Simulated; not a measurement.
The system is MgSb.

```
CELL_PARAMETERS angstrom
0.00000 2.97588 2.97588
2.97588 0.00000 2.97588
2.97588 2.97588 0.00000
ATOMIC_POSITIONS crystal
Sb 0.50000 0.50000 0.50000
Mg 0.00000 0.00000 0.00000
```

The cell comes from a database or a generator and needn't be the stable form of this composition.

Base run:

```yaml
Program: an electronic-structure code
Functional: PBE
Potentials_or_basis: all-electron LAPW, scalar-relativistic
Cutoff: 171 eV (chosen from the basis error)
Basis_error_allowed: 0.001 eV/atom
k_mesh: 8 × 8 × 8
Occupations: fermi-dirac, width 0.05 eV
Spin: no spin polarisation
```

Its results: band gap on the k mesh none (metal or under the smearing width); pressure -0.1 GPa.

The run is repeated on the same cell with these changes: functional from PBE to LDA; occupations from fermi-dirac, width 0.05 eV to gaussian, width 0.02 eV. What comes out?

Band gap on the k mesh none (metal or under the smearing width); pressure -3.1 GPa.

Wall times with 2 atoms in the input: LDA single point, 5.2 s on one thread of Arm Neoverse V1; PBE single point, 9 s on one thread of Arm Neoverse N1. Each time covers all that its run computed. The hosts were shared, and the program was a development build.
